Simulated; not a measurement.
# C: energy and stress against strain, part 2 of 2

This session takes C and sets out to see how energy and stress answer to the strain pattern (0, 0, 0, 1, 0, 0).

DFT LDA, scalar-relativistic, plane waves, PAW.

## (8) ε = 0.0250

File input.yaml:

```yaml
crystal:
  lattice:
    - [0.0, 1.8056925, 1.8056925]
    - [1.7834, 0.0222925, 1.7834]
    - [1.7834, 1.7834, 0.0222925]
  atoms:
    - { symbol: C, position: [0.5, 0.5, 0.5] }
    - { symbol: C, position: [0.75, 0.75, 0.75] }
basis:
  ecutwfc: 420
kpoints:
  mp_grid: { grid: [12, 12, 12] }
hamiltonian:
  xc: lda
scf:
  occupations: { method: cold, width: 0.4 }
output:
  forces: true
  stress: true
  eigenvalues: true
```

Launch:

```sh
dft run input.yaml --threads 1 --pin off --max-ram 2560MiB --backend cpu --events-out ev --progress --plain --runs-dir out
```

Standard output (excerpt; [...] marks lines left out):

```text
[...]
SCF converged after 5 iterations
Stability not checked: this state was not tested for a lower state beside it, because cold or Methfessel-Paxton smearing, or corrected tetrahedra, fill the levels in a way that the test cannot read (fill_not_monotonic; see scf.lower_state_search)
Free energy (F): -485.959199 eV
[...]
E sigma→0 (E₀):  -485.959199 eV
Fermi energy:    15.366032 eV
Step filling:    the computed levels leave a gap of 4.0563 eV = 10.1 smearing widths at the electron count; against every level under it full and every level over it empty, smearing changes F+E_penalty+E_count by +2.09e-14 meV and its σ→0 estimate by -1.87e-12 meV
[...]
--- Forces (eV/Å), atoms counted from 1 ---
  atom   1  C      0.06236520    -0.00000000     0.00000000
  atom   2  C     -0.06236520     0.00000000    -0.00000000
[...]
--- Stress (GPa, compression-positive) ---
      -13.030164       0.000000      -0.000000
        0.000000     -12.667926     -13.927496
       -0.000000     -13.927496     -12.667926
  P = ⅓ Tr σ = -12.7887 GPa (-127.887 kbar)
--- Band table (eV; the first three rows and the last of 280) ---
  k-point 0: bands = ["-8.2668", "13.0518", "13.0619", "13.0721", "18.2257", "18.5689", "18.9893", "26.6077"]
[...]
```

Run time: 2.6 s. Hardware: 1 thread of AMD EPYC 7R43 (Zen 3), shared host; peak memory 0.34 GiB.

## (9) ε = 0.0875

input.yaml: that of step 8 with these lines changed.

```diff
@@ -2,5 +2,5 @@
   lattice:
-    - [0.0, 1.8056925, 1.8056925]
-    - [1.7834, 0.0222925, 1.7834]
-    - [1.7834, 1.7834, 0.0222925]
+    - [0.0, 1.86142375, 1.86142375]
+    - [1.7834, 0.07802375, 1.7834]
+    - [1.7834, 1.7834, 0.07802375]
   atoms:
```

Launch:

```sh
dft run input.yaml --threads 1 --pin off --max-ram 2560MiB --backend cpu --events-out ev --progress --plain --runs-dir out
```

Standard output (excerpt; [...] marks lines left out):

```text
Warning: RAYON_NUM_THREADS=1 ignored (pool sized by the plan → 1); use --threads N
[...]
Pseudopotentials: kind: paw
Pseudopotential: C, paw, valence charge 4, recommended cutoff 420 eV (normal), C.paw
Functional definition: SPW92
[...]
Crystal: 2 atoms, lattice volume = 11.323 Å³
Basis set: ecut = 420 eV, 217 PW (Γ)
Bands: 8, of which v1, the nominal top of the filled ones, is band 4 counted from 1 (3 counted from 0)
Symmetry: 8 space group operations
Space group: Imma (ITA 74), of the structure as read, at distance tolerance 2.2e-5 Å
k-points: 280 of 1728
[...]
SCF iter   1: F=—  HF=-485.822041 eV  |F-HF|=—  |Δ(HF+E_count)|=         —  Δρ=7.47e-3  dr2=2.39e-3  ethr=1.77e-3  ⟨swp⟩=5.0  Hψ=14779  notcnv=0
[...]
SCF iter   5: F=-485.821288 eV  HF=-485.821288 eV  |F-HF|=2.93e-9  |Δ(HF+E_count)|=   7.95e-9  S|Δr|=  1.72e-11  Δρ=6.95e-6  dr2=4.97e-9  ethr=7.09e-10  ⟨swp⟩=2.0  Hψ=7792  notcnv=0
[...]
Free energy (F): -485.821288 eV
F+E_penalty+E_count: -485.821288 eV  (lagrangian_ev)
[...]
E sigma→0 (E₀):  -485.821288 eV
Fermi energy:    14.948139 eV
Step filling:    the computed levels leave a gap of 3.0314 eV = 7.6 smearing widths at the electron count; against every level under it full and every level over it empty, smearing changes F+E_penalty+E_count by +7.65e-10 meV and its σ→0 estimate by -6.77e-8 meV
[...]
--- Forces (eV/Å), atoms counted from 1 ---
  atom   1  C      0.22923990     0.00000000     0.00000000
  atom   2  C     -0.22923990    -0.00000000    -0.00000000
[...]
--- Stress (GPa, compression-positive) ---
      -12.045110       0.000000       0.000000
        0.000000      -7.610968     -49.074599
        0.000000     -49.074599      -7.610968
  P = ⅓ Tr σ = -9.0890 GPa (-90.890 kbar)
--- Band table (eV; the first three rows and the last of 280) ---
  k-point 0: bands = ["-8.2822", "12.9497", "13.1097", "13.1545", "17.3382", "18.2426", "20.0138", "27.1486"]
[...]
```

It took 2.5 s on 1 thread of AMD EPYC 7R43 (Zen 3), shared host; peak memory 0.34 GiB.

## (10) At ε = 0.0625

input.yaml: that of step 9 with these lines changed.

```diff
@@ -2,5 +2,5 @@
   lattice:
-    - [0.0, 1.86142375, 1.86142375]
-    - [1.7834, 0.07802375, 1.7834]
-    - [1.7834, 1.7834, 0.07802375]
+    - [0.0, 1.83913125, 1.83913125]
+    - [1.7834, 0.05573125, 1.7834]
+    - [1.7834, 1.7834, 0.05573125]
   atoms:
```

Launch:

```sh
dft run input.yaml --threads 1 --pin off --max-ram 2560MiB --backend cpu --events-out ev --progress --plain --runs-dir out
```

Standard output (excerpt; [...] marks lines left out):

```text
Warning: RAYON_NUM_THREADS=1 ignored (pool sized by the plan → 1); use --threads N
[...]
Pseudopotentials: kind: paw
Pseudopotential: C, paw, valence charge 4, recommended cutoff 420 eV (normal), C.paw
Functional definition: SPW92
[...]
Crystal: 2 atoms, lattice volume = 11.333 Å³
Basis set: ecut = 420 eV, 225 PW (Γ)
Bands: 8, of which v1, the nominal top of the filled ones, is band 4 counted from 1 (3 counted from 0)
Symmetry: 8 space group operations
Space group: Imma (ITA 74), of the structure as read, at distance tolerance 2.2e-5 Å
k-points: 280 of 1728
[...]
SCF iter   1: F=—  HF=-485.895741 eV  |F-HF|=—  |Δ(HF+E_count)|=         —  Δρ=7.30e-3  dr2=2.19e-3  ethr=1.77e-3  ⟨swp⟩=5.0  Hψ=14759  notcnv=0
[...]
SCF iter   5: F=-485.895029 eV  HF=-485.895029 eV  |F-HF|=1.40e-9  |Δ(HF+E_count)|=   8.31e-9  S|Δr|=  1.75e-13  Δρ=4.74e-6  dr2=2.30e-9  ethr=6.47e-10  ⟨swp⟩=2.1  Hψ=7745  notcnv=0
[...]
Free energy (F): -485.895029 eV
F+E_penalty+E_count: -485.895029 eV  (lagrangian_ev)
[...]
E sigma→0 (E₀):  -485.895029 eV
Fermi energy:    15.138266 eV
Step filling:    the computed levels leave a gap of 3.5000 eV = 8.8 smearing widths at the electron count; against every level under it full and every level over it empty, smearing changes F+E_penalty+E_count by +6.22e-12 meV and its σ→0 estimate by -6.61e-10 meV
[...]
--- Forces (eV/Å), atoms counted from 1 ---
  atom   1  C      0.15951256    -0.00000000     0.00000000
  atom   2  C     -0.15951256     0.00000000    -0.00000000
[...]
--- Stress (GPa, compression-positive) ---
      -12.576352       0.000000      -0.000000
        0.000000     -10.312719     -34.925993
       -0.000000     -34.925993     -10.312719
  P = ⅓ Tr σ = -11.0673 GPa (-110.673 kbar)
--- Band table (eV; the first three rows and the last of 280) ---
  k-point 0: bands = ["-8.2740", "13.0018", "13.0830", "13.1105", "17.6851", "18.4112", "19.5936", "26.8647"]
[...]
```

Run time: 2.4 s. Hardware: 1 thread of AMD EPYC 7R43 (Zen 3), shared host; peak memory 0.34 GiB.

## (11) ε = 0.0375

input.yaml: that of step 10 with these lines changed.

```diff
@@ -2,5 +2,5 @@
   lattice:
-    - [0.0, 1.83913125, 1.83913125]
-    - [1.7834, 0.05573125, 1.7834]
-    - [1.7834, 1.7834, 0.05573125]
+    - [0.0, 1.81683875, 1.81683875]
+    - [1.7834, 0.03343875, 1.7834]
+    - [1.7834, 1.7834, 0.03343875]
   atoms:
```

Launch:

```sh
dft run input.yaml --threads 1 --pin off --max-ram 2560MiB --backend cpu --events-out ev --progress --plain --runs-dir out
```

Standard output (excerpt; [...] marks lines left out):

```text
[...]
SCF converged after 5 iterations
Stability not checked: this state was not tested for a lower state beside it, because cold or Methfessel-Paxton smearing, or corrected tetrahedra, fill the levels in a way that the test cannot read (fill_not_monotonic; see scf.lower_state_search)
Free energy (F): -485.943936 eV
[...]
E sigma→0 (E₀):  -485.943936 eV
Fermi energy:    15.313898 eV
Step filling:    the computed levels leave a gap of 3.9212 eV = 9.8 smearing widths at the electron count; against every level under it full and every level over it empty, smearing changes F+E_penalty+E_count by +5.30e-14 meV and its σ→0 estimate by -7.22e-12 meV
[...]
--- Forces (eV/Å), atoms counted from 1 ---
  atom   1  C      0.09407206    -0.00000000     0.00000000
  atom   2  C     -0.09407206     0.00000000    -0.00000000
[...]
--- Stress (GPa, compression-positive) ---
      -12.923077      -0.000000      -0.000000
       -0.000000     -12.107920     -20.906171
       -0.000000     -20.906171     -12.107920
  P = ⅓ Tr σ = -12.3796 GPa (-123.796 kbar)
--- Band table (eV; the first three rows and the last of 280) ---
  k-point 0: bands = ["-8.2686", "13.0380", "13.0645", "13.0809", "18.0420", "18.5302", "19.1871", "26.6695"]
[...]
```

It took 2.6 s on 1 thread of AMD EPYC 7R43 (Zen 3), shared host; peak memory 0.34 GiB.

## (12) At ε = 0.0125

input.yaml: that of step 11 with these lines changed.

```diff
@@ -2,5 +2,5 @@
   lattice:
-    - [0.0, 1.81683875, 1.81683875]
-    - [1.7834, 0.03343875, 1.7834]
-    - [1.7834, 1.7834, 0.03343875]
+    - [0.0, 1.79454625, 1.79454625]
+    - [1.7834, 0.01114625, 1.7834]
+    - [1.7834, 1.7834, 0.01114625]
   atoms:
```

Launch:

```sh
dft run input.yaml --threads 1 --pin off --max-ram 2560MiB --backend cpu --events-out ev --progress --plain --runs-dir out
```

Standard output (excerpt; [...] marks lines left out):

```text
Warning: RAYON_NUM_THREADS=1 ignored (pool sized by the plan → 1); use --threads N
[...]
Pseudopotentials: kind: paw
Pseudopotential: C, paw, valence charge 4, recommended cutoff 420 eV (normal), C.paw
Functional definition: SPW92
[...]
Crystal: 2 atoms, lattice volume = 11.344 Å³
Basis set: ecut = 420 eV, 229 PW (Γ)
Bands: 8, of which v1, the nominal top of the filled ones, is band 4 counted from 1 (3 counted from 0)
Symmetry: 8 space group operations
Space group: Imma (ITA 74), of the structure as read, at distance tolerance 2.2e-5 Å
k-points: 280 of 1728
[...]
SCF iter   1: F=—  HF=-485.968964 eV  |F-HF|=—  |Δ(HF+E_count)|=         —  Δρ=7.12e-3  dr2=1.99e-3  ethr=1.77e-3  ⟨swp⟩=5.0  Hψ=14761  notcnv=0
[...]
SCF iter   5: F=-485.968313 eV  HF=-485.968313 eV  |F-HF|=2.28e-10  |Δ(HF+E_count)|=   1.63e-9  S|Δr|=    0.00e0  Δρ=2.63e-6  dr2=4.27e-10  ethr=1.09e-10  ⟨swp⟩=1.0  Hψ=6720  notcnv=0
[...]
Free energy (F): -485.968313 eV
[...]
E sigma→0 (E₀):  -485.968313 eV
Fermi energy:    15.382021 eV
Step filling:    the computed levels leave a gap of 4.1133 eV = 10.3 smearing widths at the electron count; against every level under it full and every level over it empty, smearing changes F+E_penalty+E_count by +1.54e-14 meV and its σ→0 estimate by -1.20e-12 meV
[...]
--- Forces (eV/Å), atoms counted from 1 ---
  atom   1  C      0.03109119    -0.00000000    -0.00000000
  atom   2  C     -0.03109119     0.00000000     0.00000000
[...]
--- Stress (GPa, compression-positive) ---
      -13.096119       0.000000      -0.000000
        0.000000     -13.005562      -6.955966
       -0.000000      -6.955966     -13.005562
  P = ⅓ Tr σ = -13.0357 GPa (-130.357 kbar)
--- Band table (eV; the first three rows and the last of 280) ---
  k-point 0: bands = ["-8.2659", "13.0589", "13.0612", "13.0641", "18.4116", "18.5926", "18.7922", "26.5701"]
[...]
```

Wall time 2.5 s (1 thread of AMD EPYC 7R43 (Zen 3), shared host); peak memory 0.34 GiB.

## (13) All points together

All points in order; energies are free energies above the reference cell:

| ε | ΔE (meV/atom) | stress on the pattern (GPa) | pressure (GPa) | gap on the mesh (eV) |
| --- | --- | --- | --- | --- |
| -0.1000 | 98.2 | -56.21 | -7.9 | 2.80 |
| -0.0500 | 24.4 | -27.90 | -11.8 | 3.74 |
| 0.0000 | 0.0 | 0.00 | -13.1 | 4.13 |
| 0.0125 | 1.6 | 6.96 | -13.0 | 4.11 |
| 0.0250 | 6.1 | 13.93 | -12.8 | 4.06 |
| 0.0375 | 13.8 | 20.91 | -12.4 | 3.92 |
| 0.0625 | 38.2 | 34.93 | -11.1 | 3.50 |
| 0.0750 | 55.1 | 41.99 | -10.2 | 3.26 |
| 0.0875 | 75.1 | 49.07 | -9.1 | 3.03 |

Not run, since symmetry makes them alike: 0.1000 repeats -0.1000, -0.0750 repeats 0.0750, 0.0500 repeats -0.0500, -0.0250 repeats 0.0250. Energy, pressure and gap are the same there.

## (14) Outcome

This closing draws on all 2 parts.

| quantity | value |
| --- | --- |
| slope of the stress at ε = 0, from the points at -0.0500, 0 and 0.0125 | 557 GPa |

**Reading.** From the stress slope, C44 is about 557 GPa with the ions clamped; letting the atoms relax could not make it stiffer. The step is wide, so higher orders mix in. The reference stands under -13.1 GPa, so this is no zero-stress constant. The undisturbed cell stays the lowest of the sampled points. The gap on the mesh stays between 2.80 and 4.13 eV.
